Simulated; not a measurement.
# NaAs2O5: a trial structure relaxed, part 2 of 3

Where does this trial cell of NaAs2O5 go when cell and atoms are let free?

DFT PBE, scalar-relativistic, plane waves, PAW. The steps go on from the part before.

## 3. Coarse relaxation

Contents of input.yaml:

```yaml
crystal:
  lattice:
    - [5.97086961, 0.0, 0.0]
    - [-2.98543481, 5.17092477, 0.0]
    - [0.0, 0.0, 3.59318105]
  atoms:
    - { symbol: Na, position: [0.0, 0.0, 0.0] }
    - { symbol: As, position: [0.33333333, 0.66666667, 0.5] }
    - { symbol: As, position: [0.66666667, 0.33333333, 0.5] }
    - { symbol: O, position: [0.33333333, 0.66666667, 0.0] }
    - { symbol: O, position: [0.0, 0.5, 0.5] }
    - { symbol: O, position: [0.5, 0.5, 0.5] }
    - { symbol: O, position: [0.5, 0.0, 0.5] }
    - { symbol: O, position: [0.66666667, 0.33333333, 0.0] }
basis:
  ecutwfc: 420
kpoints:
  mp_grid: { grid: [3, 3, 6] }
hamiltonian:
  xc: pbe
scf:
  occupations: { method: gaussian, width: 0.1 }
  lower_state_search: "off"
output:
  forces: true
  stress: true
  eigenvalues: true
relax:
  adjacent_minimum: "off"
  f_tol: 0.04
  max_steps: 70
  cell: { stress_tol: 0.4 }
```

The run is started by

```
$ dft run input.yaml --threads 1 --pin off --max-ram 2048MiB --backend cpu --events-out ev --progress --plain --runs-dir out
```

The program printed:

```text
Warning: RAYON_NUM_THREADS=1 ignored (pool sized by the plan → 1); use --threads N
Engine: dft, x86_64-unknown-linux-gnu
Pseudopotentials: kind: paw
Pseudopotential: Na, paw, valence charge 9, recommended cutoff 420 eV (normal), Na.paw
Pseudopotential: As, paw, valence charge 15, recommended cutoff 420 eV (normal), As.paw
Pseudopotential: O, paw, valence charge 6, recommended cutoff 420 eV (normal), O.paw
Functional definition: PBE
  parameter kappa = 0.804
  parameter beta = 0.06672455060314922
  exchange = pbe_x(kappa = kappa, mu = beta*pi^2/3)
  correlation = pbe_c(beta = beta)
Crystal: 8 atoms, lattice volume = 110.939 Å³
Basis set: ecut = 420 eV, 2125 PW (Γ), exchange–correlation on 80×80×50 points (8 copies of the dense FFT grid, shifted against one another)
Bands: 43, of which v1, the nominal top of the filled ones, is band 35 counted from 1 (34 counted from 0)
Symmetry: 24 space group operations
Space group: P6/mmm (ITA 191), of the structure as read, at distance tolerance 4.8e-5 Å
k-points: 12 of 54
Non-local potential: Na, projectors of the file, l = 0: 3, l = 1: 2, l = 2: 1
Non-local potential: As, projectors of the file, l = 0: 2, l = 1: 2, l = 2: 3, l = 3: 1
Non-local potential: O, projectors of the file, l = 0: 2, l = 1: 2, l = 2: 1
PAW form: soft (Blöchl's): semilocal exchange-correlation on the pseudo side does not see the compensation charge
PAW one-centre angular grid: Na, 110 points (default); XC on 64 Gauss nodes
PAW one-centre angular grid: As, 590 points (default); XC on 64 Gauss nodes
PAW one-centre angular grid: O, 110 points (default); XC on 64 Gauss nodes
Initial density: superposition of atomic densities (neutral atoms: chi_scale 0, normalization atom), corrected by the library's trained network
Initial wavefunctions: pseudopotential atomic-orbital guess
Functional: x = pbe(κ = 0.804, μ = 0.2195149727645171), c = pbe(β = 0.06672455060314922)
SCF iter   1: F=—  HF=-14029.084152 eV  |F-HF|=—  |Δ(HF+E_count)|=         —  Δρ=6.88e-3  dr2=5.75e-2  ethr=1.77e-3  ⟨swp⟩=5.5  Hψ=2074  notcnv=0  defer=8
preconditioner: auto → LDOS  [insulator: Δε(μ)=0.333 eV  Ē_g=16.538 eV  σ=0.100 eV  W_gap=0.51  n_scr=32 (ndim 8)  ℏωp=24.2 eV  f_vac=0.255  D(μ)=1.71/eV (n_scr^D=6)  ε∞_Penn≈3.1  β→1.0]
SCF iter   2: F=—  HF=-14029.075893 eV  |F-HF|=—  |Δ(HF+E_count)|=   8.26e-3  Δρ=1.58e-3  dr2=7.20e-3  ethr=8.34e-5  ⟨swp⟩=2.3  Hψ=747  notcnv=0  defer=21
SCF iter   3: F=—  HF=-14029.075912 eV  |F-HF|=—  |Δ(HF+E_count)|=   1.84e-5  Δρ=1.00e-3  dr2=2.18e-3  ethr=1.04e-5  ⟨swp⟩=1.8  Hψ=591  notcnv=0  defer=21
SCF iter   4: F=—  HF=-14029.075979 eV  |F-HF|=—  |Δ(HF+E_count)|=   6.70e-5  Δρ=3.71e-4  dr2=1.00e-4  ethr=3.16e-6  ⟨swp⟩=2.8  Hψ=909  notcnv=0  defer=21
SCF iter   5: F=—  HF=-14029.075939 eV  |F-HF|=—  |Δ(HF+E_count)|=   3.93e-5  Δρ=7.07e-5  dr2=9.12e-6  ethr=1.45e-7  ⟨swp⟩=2.0  Hψ=892  notcnv=0  defer=21
SCF iter   6: F=—  HF=-14029.076070 eV  |F-HF|=—  |Δ(HF+E_count)|=   1.30e-4  Δρ=2.63e-5  dr2=6.24e-7  ethr=1.32e-8  ⟨swp⟩=2.1  Hψ=891  notcnv=0  defer=21
SCF iter   7: F=-14029.076071 eV  HF=-14029.076071 eV  |F-HF|=5.69e-8  |Δ(HF+E_count)|=   1.08e-6  Δρ=4.93e-6  dr2=2.48e-8  ethr=1.45e-10  ⟨swp⟩=9.5  Hψ=2295  notcnv=0
SCF 1 converged in 7 iterations: F = -14029.076071 eV  dr2 = 2.48e-8
relax step   1: F+E_penalty+E_count = -14029.07607091 eV  Δ(F+E_penalty+E_count) = +0.000e0 eV  max|allowed force component| = 1.706e-17 eV/Å  Δτ_max = 0.0000 Å  P = +17.402 GPa  Ω = 110.939 Å³  (7 SCF iters, dr2 threshold 1.00e-7 eV, accepted)
Crystal: 8 atoms, lattice volume = 117.921 Å³
Basis set: ecut = 420 eV, 2299 PW (Γ), exchange–correlation on 80×80×50 points (8 copies of the dense FFT grid, shifted against one another)
Initial density: handed on by an earlier stage of this run
Initial wavefunctions: those handed on with the density
iter 1 solved again at ethr=1.34e-4 eV; its pass at ethr=3.10e-3 eV (dr2=9.22e-2 eV) is discarded
SCF iter   1: F=—  HF=-14029.652963 eV  |F-HF|=—  |Δ(HF+E_count)|=         —  Δρ=9.37e-3  dr2=9.07e-2  ethr=1.34e-4  ⟨swp⟩=1.0  Hψ=2366  notcnv=0
preconditioner: auto → LDOS  [metal: Δε(μ)=0.102 eV  Ē_g=15.915 eV  σ=0.100 eV  W_gap=0.46  n_scr=32 (ndim 8)  ℏωp=23.4 eV  f_vac=0.281  D(μ)=1.22/eV (n_scr^D=6)  β→1.0]
SCF iter   2: F=—  HF=-14029.640428 eV  |F-HF|=—  |Δ(HF+E_count)|=   1.25e-2  Δρ=6.94e-3  dr2=4.55e-2  ethr=1.32e-4  ⟨swp⟩=2.1  Hψ=911  notcnv=0
SCF iter   3: F=—  HF=-14029.627966 eV  |F-HF|=—  |Δ(HF+E_count)|=   1.25e-2  Δρ=1.01e-3  dr2=1.55e-3  ethr=6.60e-5  ⟨swp⟩=2.0  Hψ=1018  notcnv=0
SCF iter   4: F=—  HF=-14029.627970 eV  |F-HF|=—  |Δ(HF+E_count)|=   4.01e-6  Δρ=3.15e-4  dr2=2.48e-4  ethr=2.24e-6  ⟨swp⟩=2.0  Hψ=916  notcnv=0
SCF iter   5: F=—  HF=-14029.627987 eV  |F-HF|=—  |Δ(HF+E_count)|=   1.68e-5  Δρ=1.16e-4  dr2=2.41e-5  ethr=3.59e-7  ⟨swp⟩=2.0  Hψ=903  notcnv=0
SCF iter   6: F=—  HF=-14029.628022 eV  |F-HF|=—  |Δ(HF+E_count)|=   3.54e-5  Δρ=2.58e-5  dr2=1.87e-6  ethr=3.50e-8  ⟨swp⟩=2.2  Hψ=746  notcnv=0
SCF iter   7: F=-14029.628024 eV  HF=-14029.628024 eV  |F-HF|=8.68e-8  |Δ(HF+E_count)|=   1.54e-6  Δρ=1.17e-5  dr2=1.85e-7  ethr=1.16e-9  ⟨swp⟩=6.7  Hψ=2156  notcnv=0
SCF 2 converged in 7 iterations: F = -14029.628024 eV  dr2 = 1.85e-7
relax step   2: F+E_penalty+E_count = -14029.62802354 eV  Δ(F+E_penalty+E_count) = -5.520e-1 eV  max|allowed force component| = 2.573e-17 eV/Å  Δτ_max = 0.0000 Å  P = +8.511 GPa  Ω = 117.921 Å³  energy of the carried Pulay correction = -2.367e-2 eV  (7 SCF iters, dr2 threshold 8.00e-7 eV, accepted)
Crystal: 8 atoms, lattice volume = 125.455 Å³
Basis set: ecut = 420 eV, 2449 PW (Γ), exchange–correlation on 80×80×50 points (8 copies of the dense FFT grid, shifted against one another)
iter 1 solved again at ethr=1.23e-4 eV; its pass at ethr=3.10e-3 eV (dr2=8.46e-2 eV) is discarded
SCF iter   1: F=—  HF=-14029.845589 eV  |F-HF|=—  |Δ(HF+E_count)|=         —  Δρ=9.05e-3  dr2=8.26e-2  ethr=1.23e-4  ⟨swp⟩=1.2  Hψ=2367  notcnv=0
preconditioner: auto → LDOS  [insulator: Δε(μ)=0.195 eV  Ē_g=15.402 eV  σ=0.100 eV  W_gap=0.75  n_scr=32 (ndim 8)  ℏωp=22.7 eV  f_vac=0.300  D(μ)=1.67/eV (n_scr^D=6)  ε∞_Penn≈3.2  β→1.0]
SCF iter   2: F=—  HF=-14029.831378 eV  |F-HF|=—  |Δ(HF+E_count)|=   1.42e-2  Δρ=4.95e-3  dr2=2.02e-2  ethr=1.20e-4  ⟨swp⟩=2.0  Hψ=900  notcnv=0
SCF iter   3: F=—  HF=-14029.824120 eV  |F-HF|=—  |Δ(HF+E_count)|=   7.26e-3  Δρ=1.25e-3  dr2=1.65e-3  ethr=2.93e-5  ⟨swp⟩=2.0  Hψ=1021  notcnv=0
SCF iter   4: F=—  HF=-14029.823404 eV  |F-HF|=—  |Δ(HF+E_count)|=   7.16e-4  Δρ=4.10e-4  dr2=1.71e-4  ethr=2.39e-6  ⟨swp⟩=2.0  Hψ=916  notcnv=0
SCF iter   5: F=—  HF=-14029.823356 eV  |F-HF|=—  |Δ(HF+E_count)|=   4.84e-5  Δρ=8.56e-5  dr2=6.54e-6  ethr=2.47e-7  ⟨swp⟩=2.0  Hψ=811  notcnv=0
SCF iter   6: F=-14029.823356 eV  HF=-14029.823356 eV  |F-HF|=3.56e-7  |Δ(HF+E_count)|=   5.94e-7  Δρ=1.48e-5  dr2=1.38e-7  ethr=1.16e-9  ⟨swp⟩=7.9  Hψ=2467  notcnv=0
SCF 3 converged in 6 iterations: F = -14029.823356 eV  dr2 = 1.38e-7
relax step   3: F+E_penalty+E_count = -14029.82335600 eV  Δ(F+E_penalty+E_count) = -1.953e-1 eV  max|allowed force component| = 1.619e-17 eV/Å  Δτ_max = 0.0000 Å  P = +0.845 GPa  Ω = 125.455 Å³  energy of the carried Pulay correction = -4.766e-2 eV  (6 SCF iters, dr2 threshold 8.00e-7 eV, accepted)
Crystal: 8 atoms, lattice volume = 126.358 Å³
Basis set: ecut = 420 eV, 2485 PW (Γ), exchange–correlation on 80×80×50 points (8 copies of the dense FFT grid, shifted against one another)
iter 1 solved again at ethr=1.86e-6 eV; its pass at ethr=3.10e-3 eV (dr2=1.29e-3 eV) is discarded
SCF iter   1: F=—  HF=-14029.823779 eV  |F-HF|=—  |Δ(HF+E_count)|=         —  Δρ=1.03e-3  dr2=1.04e-3  ethr=1.86e-6  ⟨swp⟩=2.0  Hψ=2293  notcnv=0
preconditioner: auto → LDOS  [insulator: Δε(μ)=0.204 eV  Ē_g=15.412 eV  σ=0.100 eV  W_gap=0.77  n_scr=32 (ndim 8)  ℏωp=22.6 eV  f_vac=0.295  D(μ)=1.63/eV (n_scr^D=6)  ε∞_Penn≈3.2  β→1.0]
SCF iter   2: F=—  HF=-14029.823621 eV  |F-HF|=—  |Δ(HF+E_count)|=   1.58e-4  Δρ=5.70e-4  dr2=2.63e-4  ethr=1.51e-6  ⟨swp⟩=2.0  Hψ=923  notcnv=0
SCF iter   3: F=—  HF=-14029.823501 eV  |F-HF|=—  |Δ(HF+E_count)|=   1.20e-4  Δρ=1.02e-4  dr2=9.85e-6  ethr=3.81e-7  ⟨swp⟩=2.0  Hψ=933  notcnv=0
SCF iter   4: F=—  HF=-14029.823498 eV  |F-HF|=—  |Δ(HF+E_count)|=   3.21e-6  Δρ=3.29e-5  dr2=1.20e-6  ethr=1.43e-8  ⟨swp⟩=2.0  Hψ=902  notcnv=0
SCF iter   5: F=-14029.823498 eV  HF=-14029.823498 eV  |F-HF|=8.14e-9  |Δ(HF+E_count)|=   4.29e-7  Δρ=7.29e-6  dr2=4.35e-8  ethr=1.16e-9  ⟨swp⟩=6.1  Hψ=2214  notcnv=0
SCF 4 converged in 5 iterations: F = -14029.823498 eV  dr2 = 4.35e-8
relax step   4: F+E_penalty+E_count = -14029.82349779 eV  Δ(F+E_penalty+E_count) = -1.418e-4 eV  max|allowed force component| = 2.313e-17 eV/Å  Δτ_max = 0.0000 Å  P = +0.028 GPa  Ω = 126.358 Å³  energy of the carried Pulay correction = -5.041e-2 eV  (5 SCF iters, dr2 threshold 8.00e-7 eV, accepted)
Basis set: ecut = 420 eV, 2485 PW (Γ), exchange–correlation on 90×90×50 points (8 copies of the dense FFT grid, shifted against one another)
Initial wavefunctions: pseudopotential atomic-orbital guess (no wavefunctions were taken with the density)
iter 1 solved again at ethr=7.37e-7 eV; its pass at ethr=3.10e-3 eV (dr2=5.08e-4 eV) is discarded
SCF iter   1: F=—  HF=-14029.921863 eV  |F-HF|=—  |Δ(HF+E_count)|=         —  Δρ=1.56e-3  dr2=4.80e-4  ethr=7.37e-7  ⟨swp⟩=2.2  Hψ=3042  notcnv=0
preconditioner: auto → LDOS  [insulator: Δε(μ)=0.205 eV  Ē_g=15.412 eV  σ=0.100 eV  W_gap=0.78  n_scr=32 (ndim 8)  ℏωp=22.6 eV  f_vac=0.295  D(μ)=1.65/eV (n_scr^D=6)  ε∞_Penn≈3.2  β→1.0]
SCF iter   2: F=—  HF=-14029.928851 eV  |F-HF|=—  |Δ(HF+E_count)|=   6.99e-3  Δρ=5.18e-4  dr2=1.86e-4  ethr=6.96e-7  ⟨swp⟩=2.0  Hψ=859  notcnv=0
SCF iter   3: F=—  HF=-14029.928793 eV  |F-HF|=—  |Δ(HF+E_count)|=   5.74e-5  Δρ=9.00e-5  dr2=1.04e-5  ethr=2.69e-7  ⟨swp⟩=2.1  Hψ=753  notcnv=0
SCF iter   4: F=—  HF=-14029.928927 eV  |F-HF|=—  |Δ(HF+E_count)|=   1.34e-4  Δρ=2.47e-5  dr2=6.12e-7  ethr=1.51e-8  ⟨swp⟩=2.2  Hψ=754  notcnv=0
SCF iter   5: F=—  HF=-14029.928924 eV  |F-HF|=—  |Δ(HF+E_count)|=   3.40e-6  Δρ=8.27e-6  dr2=9.24e-8  ethr=8.87e-10  ⟨swp⟩=2.0  Hψ=881  notcnv=0
SCF iter   6: F=-14029.928924 eV  HF=-14029.928924 eV  |F-HF|=1.10e-9  |Δ(HF+E_count)|=   5.83e-8  Δρ=2.16e-6  dr2=4.77e-9  ethr=7.42e-12  ⟨swp⟩=3.7  Hψ=2282  notcnv=0
SCF 5 converged in 6 iterations: F = -14029.928924 eV  dr2 = 4.77e-9
relax step   5: F+E_penalty+E_count = -14029.92892381 eV  Δ(F+E_penalty+E_count) = -1.054e-1 eV  max|allowed force component| = 1.821e-17 eV/Å  Δτ_max = 0.0000 Å  P = +1.278 GPa  Ω = 126.358 Å³  stress off target by 1.43e0 GPa  SCF on the basis re-selected at this cell (its energy is not comparable with the rows above)  (6 SCF iters)
basis re-selected at this cell: Δ(F+E_penalty+E_count) = -1.054e-1 eV, ΔP = +1.250 GPa vs the last step (what re-selecting the basis moved, of the pressure what is left beyond the Pulay correction that the steps carried, after the strain that the cell walked since its last selection, with what the two solves' SCF thresholds leave and, on support functions, any second-order correction that the steps lacked; it is no measure of the basis error at this ecutwfc). The dense FFT grid was sized anew with the basis: this SCF ran on 45×45×25 points, the steps before it on 40×40×25, so part of this shift can come from that change (see relax.cell in the input reference). This SCF's stress stands 1.43e0 GPa from its target on what of the cell is left free (relax.cell.stress_tol is 4.00e-1 GPa) and its largest allowed force component is 1.82e-17 eV/Å (relax.f_tol is 4.00e-2 eV/Å): not within both, so this SCF does not close the relaxation
Crystal: 8 atoms, lattice volume = 127.800 Å³
iter 1 solved again at ethr=5.38e-6 eV; its pass at ethr=3.10e-3 eV (dr2=3.71e-3 eV) is discarded
SCF iter   1: F=—  HF=-14029.931304 eV  |F-HF|=—  |Δ(HF+E_count)|=         —  Δρ=1.65e-3  dr2=2.86e-3  ethr=5.38e-6  ⟨swp⟩=2.2  Hψ=2106  notcnv=0
preconditioner: auto → LDOS  [insulator: Δε(μ)=0.195 eV  Ē_g=15.316 eV  σ=0.100 eV  W_gap=0.75  n_scr=32 (ndim 8)  ℏωp=22.5 eV  f_vac=0.298  D(μ)=1.61/eV (n_scr^D=6)  ε∞_Penn≈3.2  β→1.0]
SCF iter   2: F=—  HF=-14029.930976 eV  |F-HF|=—  |Δ(HF+E_count)|=   3.28e-4  Δρ=1.07e-3  dr2=1.01e-3  ethr=4.15e-6  ⟨swp⟩=2.0  Hψ=921  notcnv=0
SCF iter   3: F=—  HF=-14029.930557 eV  |F-HF|=—  |Δ(HF+E_count)|=   4.19e-4  Δρ=1.38e-4  dr2=1.83e-5  ethr=1.46e-6  ⟨swp⟩=2.0  Hψ=921  notcnv=0
SCF iter   4: F=—  HF=-14029.930673 eV  |F-HF|=—  |Δ(HF+E_count)|=   1.16e-4  Δρ=4.77e-5  dr2=2.63e-6  ethr=2.65e-8  ⟨swp⟩=2.0  Hψ=902  notcnv=0
SCF iter   5: F=-14029.930672 eV  HF=-14029.930672 eV  |F-HF|=2.13e-8  |Δ(HF+E_count)|=   1.05e-6  Δρ=1.19e-5  dr2=1.27e-7  ethr=1.16e-9  ⟨swp⟩=6.1  Hψ=2165  notcnv=0
SCF 6 converged in 5 iterations: F = -14029.930672 eV  dr2 = 1.27e-7
relax step   6: F+E_penalty+E_count = -14029.93067207 eV  Δ(F+E_penalty+E_count) = -1.748e-3 eV  max|allowed force component| = 3.180e-17 eV/Å  Δτ_max = 0.0000 Å  P = +0.075 GPa  Ω = 127.800 Å³  energy of the carried Pulay correction = -4.637e-3 eV  (5 SCF iters, dr2 threshold 8.00e-7 eV, accepted)
iter 1 solved again at ethr=1.46e-8 eV; its pass at ethr=3.10e-3 eV (dr2=1.01e-5 eV) is discarded
SCF iter   1: F=—  HF=-14029.934836 eV  |F-HF|=—  |Δ(HF+E_count)|=         —  Δρ=1.46e-4  dr2=2.19e-6  ethr=1.46e-8  ⟨swp⟩=3.1  Hψ=3492  notcnv=0
preconditioner: auto → LDOS  [insulator: Δε(μ)=0.197 eV  Ē_g=15.330 eV  σ=0.100 eV  W_gap=0.76  n_scr=32 (ndim 8)  ℏωp=22.5 eV  f_vac=0.297  D(μ)=1.61/eV (n_scr^D=6)  ε∞_Penn≈3.2  β→1.0]
SCF iter   2: F=—  HF=-14029.935866 eV  |F-HF|=—  |Δ(HF+E_count)|=   1.03e-3  Δρ=4.25e-5  dr2=1.45e-6  ethr=3.17e-9  ⟨swp⟩=2.0  Hψ=934  notcnv=0
SCF iter   3: F=—  HF=-14029.935864 eV  |F-HF|=—  |Δ(HF+E_count)|=   1.67e-6  Δρ=8.21e-6  dr2=3.84e-8  ethr=2.10e-9  ⟨swp⟩=2.4  Hψ=756  notcnv=0
SCF iter   4: F=-14029.935865 eV  HF=-14029.935865 eV  |F-HF|=1.03e-8  |Δ(HF+E_count)|=   1.22e-6  Δρ=1.62e-6  dr2=1.68e-9  ethr=7.42e-12  ⟨swp⟩=6.0  Hψ=1989  notcnv=0
SCF 7 converged in 4 iterations: F = -14029.935865 eV  dr2 = 1.68e-9
relax step   7: F+E_penalty+E_count = -14029.93586533 eV  Δ(F+E_penalty+E_count) = -5.193e-3 eV  max|allowed force component| = 2.660e-17 eV/Å  Δτ_max = 0.0000 Å  P = +0.092 GPa  Ω = 127.800 Å³  stress off target by 1.65e-1 GPa  SCF on the basis re-selected at this cell (its energy is not comparable with the rows above)  (4 SCF iters)
basis re-selected at this cell: Δ(F+E_penalty+E_count) = -5.193e-3 eV, ΔP = +0.017 GPa vs the last step (what re-selecting the basis moved, of the pressure what is left beyond the Pulay correction that the steps carried, after the strain that the cell walked since its last selection, with what the two solves' SCF thresholds leave and, on support functions, any second-order correction that the steps lacked; it is no measure of the basis error at this ecutwfc). This SCF's stress stands 1.65e-1 GPa from its target on what of the cell is left free (relax.cell.stress_tol is 4.00e-1 GPa) and its largest allowed force component is 2.66e-17 eV/Å (relax.f_tol is 4.00e-2 eV/Å): within both
SCF converged after 4 iterations
Free energy (F): -14029.935865 eV
Harris-Foulkes:  -14029.935865 eV  (|F-HF|=1.03e-8)
Internal energy: -14029.927831 eV  (E = F + TS)
E sigma→0 (E₀):  -14029.931848 eV
Entropy (-TS):   -0.008034 eV (-1.004 meV/atom)
Fermi energy:    5.846957 eV
--- Per-component energies (eV) ---
  E_band       = -976.372669
  E_kinetic    = 1200.713313
  E_local      = -8765.813856  (includes V_loc(G=0)·N_el)
  E_nonlocal   = -974.350135
  E_hartree    = 4005.304654
  E_xc         = -562.033686
  E_vxc        = -674.306783  (∫ρ·V_xc dr)
  E_paw        = -4735.363415  (= ΣΔE_a)
  E_vpaw       = 226.763120  (= ΣTr[D̂ρ^β])
  E_aug_tail   = 0.012121  (compensation charges beyond the density's cutoff)
  E_ewald      = -4198.396827
  E_smearing   = -0.008034  (= −TS)
  E_closure    = 0.000000  (closes the sum)
  Σ components = -14029.935865   (vs F -14029.935865, Δ=0.00e0)
--- Forces (eV/Å), atoms counted from 1 ---
  atom   1  Na    -0.00000000    -0.00000000     0.00000000
  atom   2  As    -0.00000000     0.00000000    -0.00000000
  atom   3  As     0.00000000    -0.00000000     0.00000000
  atom   4  O     -0.00000000     0.00000000    -0.00000000
  atom   5  O      0.00000000     0.00000000     0.00000000
  atom   6  O      0.00000000    -0.00000000     0.00000000
  atom   7  O     -0.00000000     0.00000000     0.00000000
  atom   8  O      0.00000000    -0.00000000     0.00000000
  max |Σ_I F_I| component: 1.85e-17 eV/Å
--- Stress (GPa, compression-positive) ---
        0.164555       0.000000       0.000000
        0.000000       0.164555       0.000000
        0.000000       0.000000      -0.053565
  P = ⅓ Tr σ = 0.0918 GPa (0.918 kbar)
--- Band table (eV; the first three rows and the last of 12) ---
  k-point 0: bands = ["-48.7870", "-32.1625", "-32.1625", "-32.1554", "-32.1554", "-32.1125", "-32.1066", "-32.0516", "-32.0516", "-32.0497", "-32.0497", "-20.7378", "-20.6560", "-20.6560", "-15.7937", "-13.6066", "-13.6049", "-13.6049", "-11.6082", "-5.8231", "-2.9277", "-2.9277", "-2.7876", "-2.1001", "1.4607", "1.4791", "1.4791", "2.6131", "2.6131", "2.6259", "2.6828", "2.6828", "3.6935", "3.9456", "3.9456", "6.0674", "9.3717", "9.8122", "9.8122", "11.2423", "11.2423", "13.9040", "15.2390"]
  k-point 1: bands = ["-48.7869", "-32.1625", "-32.1625", "-32.1554", "-32.1554", "-32.1099", "-32.1039", "-32.0520", "-32.0520", "-32.0502", "-32.0502", "-20.7419", "-20.6557", "-20.6557", "-15.6497", "-13.5913", "-13.5913", "-13.4476", "-11.8933", "-6.9286", "-3.0608", "-2.8509", "-2.8509", "-0.7621", "1.5153", "1.5153", "1.8104", "1.8104", "1.8367", "2.6371", "3.5636", "3.5636", "3.7537", "3.7537", "4.1661", "6.4167", "9.4796", "9.5156", "9.5156", "11.3642", "11.3642", "12.9830", "14.6947"]
  k-point 2: bands = ["-48.7866", "-32.1625", "-32.1625", "-32.1554", "-32.1554", "-32.1047", "-32.0986", "-32.0529", "-32.0529", "-32.0511", "-32.0511", "-20.7500", "-20.6549", "-20.6549", "-15.2867", "-13.5637", "-13.5637", "-13.0522", "-12.5300", "-8.4538", "-3.4113", "-2.6866", "-2.6866", "1.2098", "1.2098", "1.2722", "1.5974", "1.5974", "1.9514", "2.6605", "3.3544", "3.3544", "4.3942", "4.3942", "5.9187", "7.4035", "8.8539", "8.8539", "9.8963", "10.9492", "11.7239", "11.7239", "13.2522"]
  k-point 11: bands = ["-48.7864", "-32.1644", "-32.1591", "-32.1591", "-32.1534", "-32.0987", "-32.0987", "-32.0535", "-32.0524", "-32.0524", "-32.0514", "-20.7541", "-20.6546", "-20.6546", "-14.4374", "-14.4374", "-13.5549", "-12.8519", "-12.8519", "-7.0245", "-7.0245", "-2.3703", "0.5827", "0.5827", "0.9189", "0.9690", "1.3355", "1.3355", "2.1204", "2.1204", "3.2789", "4.0357", "4.0357", "4.6967", "8.1779", "8.1779", "9.1955", "9.3313", "11.1730", "11.5424", "11.6035", "11.6035", "11.9915"]
--- Relaxed structure (5 steps of the walk, 5 accepted, 2 SCFs on fresh bases) ---
  F+E_penalty+E_count = -14029.93586533 eV   max|allowed force component| = 2.660e-17 eV/Å   (the final SCF, on the basis selected at the relaxed cell)
  cell:  # Å, volume = 127.8002 Å³
    - [6.299630253737135, 3.045698131069824e-9, 1.555594721758642e-33]
    - [-3.149815129506219, 5.455639832662518, 5.348439913732254e-34]
    - [9.601373360708826e-34, 7.20103002053162e-34, 3.7185245619072695]
  atoms:
    - { symbol: Na, position: [-6.78792419485867e-34, -1.0564978296719637e-34, 2.375079036713112e-35] }
    - { symbol: As, position: [0.33333333333333326, 0.6666666666666666, 0.5] }
    - { symbol: As, position: [0.6666666666666666, 0.33333333333333337, 0.5] }
    - { symbol: O, position: [0.33333333333333326, 0.6666666666666666, -5.033248302044554e-35] }
    - { symbol: O, position: [-1.0920394870908952e-34, 0.49999999999999994, 0.5] }
    - { symbol: O, position: [0.49999999999999994, 0.5, 0.5] }
    - { symbol: O, position: [0.5, -5.169878835056043e-26, 0.5] }
    - { symbol: O, position: [0.6666666666666666, 0.33333333333333337, -8.606553622293191e-35] }
```

It took 24 s on 1 thread of Intel Xeon Platinum 8375C at 2.90GHz (Ice Lake), shared host; peak memory 0.47 GiB.

Relaxation path:

```
step  energy from step 1 (eV/cell)  largest force component (eV/Å)  pressure (GPa)  volume (Å³)
   1                        0.0000                          0.0000           17.40       110.94
   2                       -0.5520                          0.0000            8.51       117.92
   3                       -0.7473                          0.0000            0.85       125.45
   4                       -0.7474                          0.0000            0.03       126.36
   5                       -0.8529                          0.0000            1.28       126.36
   6                       -0.8546                          0.0000            0.07       127.80
   7                       -0.8598                          0.0000            0.09       127.80
```

Step 1 is the start. Steps 5, 7 each repeat the geometry before them on a plane-wave basis chosen anew, so the energy can jump there without any move.

|  | before | after | change |
| --- | --- | --- | --- |
| a (Å) | 5.971 | 6.300 | +5.5 % |
| b (Å) | 5.971 | 6.300 | +5.5 % |
| c (Å) | 3.593 | 3.719 | +3.5 % |
| volume (Å³/atom) | 13.87 | 15.98 | +15.2 % |
| shortest distance (Å) | 1.724 | 1.819 | +5.5 % |
| space group (0.01 Å) | P6/mmm | P6/mmm | same |

The run keeps the 24 symmetry operations of the start, so it could not have lowered the symmetry.

(Part 2 of 3 ends here.)
